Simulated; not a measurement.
# The first electron to leave Ac³⁺

Ac³⁺ stands in [Rn]. From which sub-shell is an electron easiest to take? Each removal is a run of its own. The parent's configuration is the lowest that an earlier search found at this level.

The numbers are computed with a radial shooting solver on a logarithmic mesh, Libxc functionals (Dirac Kohn-Sham, relativistic LDA (MacDonald-Vosko exchange, VWN5 correlation), spin-unpolarised, spherical densities, finite nucleus), except any that are marked as measured or tabulated.

5 further runs of the same task are left out: 5 set aside as unsound or not needed.

## 1. The system

| Property | Result |
| --- | --- |
| element | actinium (Z = 89) |
| charge | +3 |
| electrons | 86 |
| configuration | [Rn] |
| nuclear rms radius | 5.6697 fm |

In the logs a row gives level, spin channel, occupation and eigenvalue; Etot, Ekin, Encl (electron-nucleus), Eh (Hartree) and Exc are energies, all in hartree; err is the last residual, it the number of iterations.

A shell typed twice in an input gives the lower j, then the higher j.

## 2. The parent, Ac³⁺

From an earlier run at this level the parent has E = -25699.440020 hartree and these outer levels (eV):

```
level  occupation  energy (eV)
5s1/2           2      -282.19
5p1/2           2      -227.76
5p3/2           4      -185.27
5d3/2           4      -105.49
5d5/2           6      -99.300
6s1/2           2      -61.966
6p1/2           2      -46.576
6p3/2           4      -39.513
```

## 3. Remove 6p3/2: [Hg] 6p(1/2: 2, 3/2: 3)

Input:

```text
Z 89
configuration [Hg] 6p2 6p3
relativity Dirac
functional lda_x_rel,vwn5
spin unpolarised
j_filling energy
nucleus finite rms 5.6697 fm
c 137.035999084
```

Output:

```text
1s1/2   1   2.0000       -3894.44720049
2s1/2   1   2.0000        -720.05898091
2p1/2   1   2.0000        -694.53226054
2p3/2   1   4.0000        -576.93109136
3s1/2   1   2.0000        -180.63113599
3p1/2   1   2.0000        -168.86365299
3p3/2   1   4.0000        -141.97758584
3d3/2   1   4.0000        -122.84771125
3d5/2   1   6.0000        -117.26320710
4s1/2   1   2.0000         -45.81687378
4p1/2   1   2.0000         -40.53662107
4p3/2   1   4.0000         -33.63460192
4d3/2   1   4.0000         -25.07252396
4d5/2   1   6.0000         -23.78486581
4f5/2   1   6.0000         -12.50923120
4f7/2   1   8.0000         -12.18334879
5s1/2   1   2.0000         -10.84517744
5p1/2   1   2.0000          -8.84425511
5p3/2   1   4.0000          -7.28129531
5d3/2   1   4.0000          -4.34572301
5d5/2   1   6.0000          -4.11740188
6s1/2   1   2.0000          -2.71290543
6p1/2   1   2.0000          -2.13284144
6p3/2   1   3.0000          -1.85602539
Etot -25697.787444516005
Ekin 30768.538811113536
Encl -65649.76315529068
Eh 9559.130496150214
Exc -375.6935964890758
err 1.4378138341286615e-08
it 14
```

E − E(parent) = 44.969 eV.

## 4. Remove 6p1/2: [Hg] 6p(1/2: 1, 3/2: 4)

Changes since step 3:

```diff
@@ -1,3 +1,3 @@
 Z 89
-configuration [Hg] 6p2 6p3
+configuration [Hg] 6p1 6p4
 relativity Dirac
```

Output:

```text
1s1/2   1   2.0000       -3894.49288219
2s1/2   1   2.0000        -720.09929981
2p1/2   1   2.0000        -694.57293119
2p3/2   1   4.0000        -576.97122886
3s1/2   1   2.0000        -180.67045600
3p1/2   1   2.0000        -168.90306332
3p3/2   1   4.0000        -142.01684406
3d3/2   1   4.0000        -122.88696031
3d5/2   1   6.0000        -117.30242934
4s1/2   1   2.0000         -45.85560174
4p1/2   1   2.0000         -40.57536189
4p3/2   1   4.0000         -33.67322511
4d3/2   1   4.0000         -25.11111062
4d5/2   1   6.0000         -23.82341595
4f5/2   1   6.0000         -12.54775097
4f7/2   1   8.0000         -12.22185030
5s1/2   1   2.0000         -10.88225591
5p1/2   1   2.0000          -8.88111577
5p3/2   1   4.0000          -7.31755290
5d3/2   1   4.0000          -4.38053185
5d5/2   1   6.0000          -4.15182326
6s1/2   1   2.0000          -2.73621552
6p1/2   1   1.0000          -2.15328438
6p3/2   1   4.0000          -1.87354393
Etot -25697.50916651091
Ekin 30767.508190066375
Encl -65645.36054086138
Eh 9555.981530353847
Exc -375.6383460697592
err 1.4770521185655439e-08
it 14
```

E − E(parent) = 52.541 eV.

## 5. Remove 6s1/2: [Xe] 4f14 5d10 6s1 6p6

Changes since step 4:

```diff
@@ -1,3 +1,3 @@
 Z 89
-configuration [Hg] 6p1 6p4
+configuration [Xe] 4f14 5d10 6s1 6p6
 relativity Dirac
```

Output:

```text
1s1/2   1   2.0000       -3894.52955211
2s1/2   1   2.0000        -720.13676705
2p1/2   1   2.0000        -694.60951268
2p3/2   1   4.0000        -577.00821019
3s1/2   1   2.0000        -180.70895271
3p1/2   1   2.0000        -168.94134646
3p3/2   1   4.0000        -142.05525326
3d3/2   1   4.0000        -122.92531341
3d5/2   1   6.0000        -117.34082684
4s1/2   1   2.0000         -45.89421143
4p1/2   1   2.0000         -40.61391360
4p3/2   1   4.0000         -33.71170301
4d3/2   1   4.0000         -25.14957361
4d5/2   1   6.0000         -23.86185061
4f5/2   1   6.0000         -12.58622249
4f7/2   1   8.0000         -12.26030576
5s1/2   1   2.0000         -10.91888946
5p1/2   1   2.0000          -8.91738289
5p3/2   1   4.0000          -7.35289890
5d3/2   1   4.0000          -4.41391936
5d5/2   1   6.0000          -4.18469940
6s1/2   1   1.0000          -2.75638528
6p1/2   1   2.0000          -2.17059862
6p3/2   1   4.0000          -1.88801273
Etot -25696.9248041725
Ekin 30766.64994194487
Encl -65640.93063942951
Eh 9552.94101397859
Exc -375.5851206664439
err 1.544121190251875e-08
it 14
```

E − E(parent) = 68.443 eV.

## 6. Remove 5d5/2: [Xe] 4f14 5d(3/2: 4, 5/2: 5) 6s2 6p6

Changes since step 5:

```diff
@@ -1,3 +1,3 @@
 Z 89
-configuration [Xe] 4f14 5d10 6s1 6p6
+configuration [Xe] 4f14 5d4 5d5 6s2 6p6
 relativity Dirac
```

Output:

```text
1s1/2   1   2.0000       -3894.75813046
2s1/2   1   2.0000        -720.38719870
2p1/2   1   2.0000        -694.85819195
2p3/2   1   4.0000        -577.25894168
3s1/2   1   2.0000        -180.94945731
3p1/2   1   2.0000        -169.18262239
3p3/2   1   4.0000        -142.29520544
3d3/2   1   4.0000        -123.16899045
3d5/2   1   6.0000        -117.58391463
4s1/2   1   2.0000         -46.12363017
4p1/2   1   2.0000         -40.84345118
4p3/2   1   4.0000         -33.93912933
4d3/2   1   4.0000         -25.37749388
4d5/2   1   6.0000         -24.08908837
4f5/2   1   6.0000         -12.81298528
4f7/2   1   8.0000         -12.48669588
5s1/2   1   2.0000         -11.11282783
5p1/2   1   2.0000          -9.10547851
5p3/2   1   4.0000          -7.52635503
5d3/2   1   4.0000          -4.56630770
5d5/2   1   5.0000          -4.33172215
6s1/2   1   2.0000          -2.81480923
6p1/2   1   2.0000          -2.21645254
6p3/2   1   4.0000          -1.92275214
Etot -25695.452268335226
Ekin 30766.912718325653
Encl -65622.68022892725
Eh 9535.536597424663
Exc -375.22135515829495
err 1.3553500715852958e-08
it 14
```

E − E(parent) = 108.51 eV.

## 7. Summary of results

```
        case                   final configuration  Δ-SCF (eV)  −ε of the level emptied (eV)
remove 6p3/2               [Hg] 6p(1/2: 2, 3/2: 3)      44.969                        39.513
remove 6p1/2               [Hg] 6p(1/2: 1, 3/2: 4)      52.541                        46.576
remove 6s1/2                [Xe] 4f14 5d10 6s1 6p6      68.443                        61.966
remove 5d5/2  [Xe] 4f14 5d(3/2: 4, 5/2: 5) 6s2 6p6      108.51                        99.300
```

In words: Removal from 6p3/2 costs least (44.969 eV), ahead of 6p1/2 (52.541 eV). 6p3/2 is also the highest occupied level of the parent. NIST lists 45 eV (semi-empirical), between the same two configurations. Spin polarisation and multiplet splitting are left out, so open shells lie too high by an amount that depends on their filling.

Timing: 5 timed runs behind this took 0.16 s of wall time each, on one thread (processor not recorded).
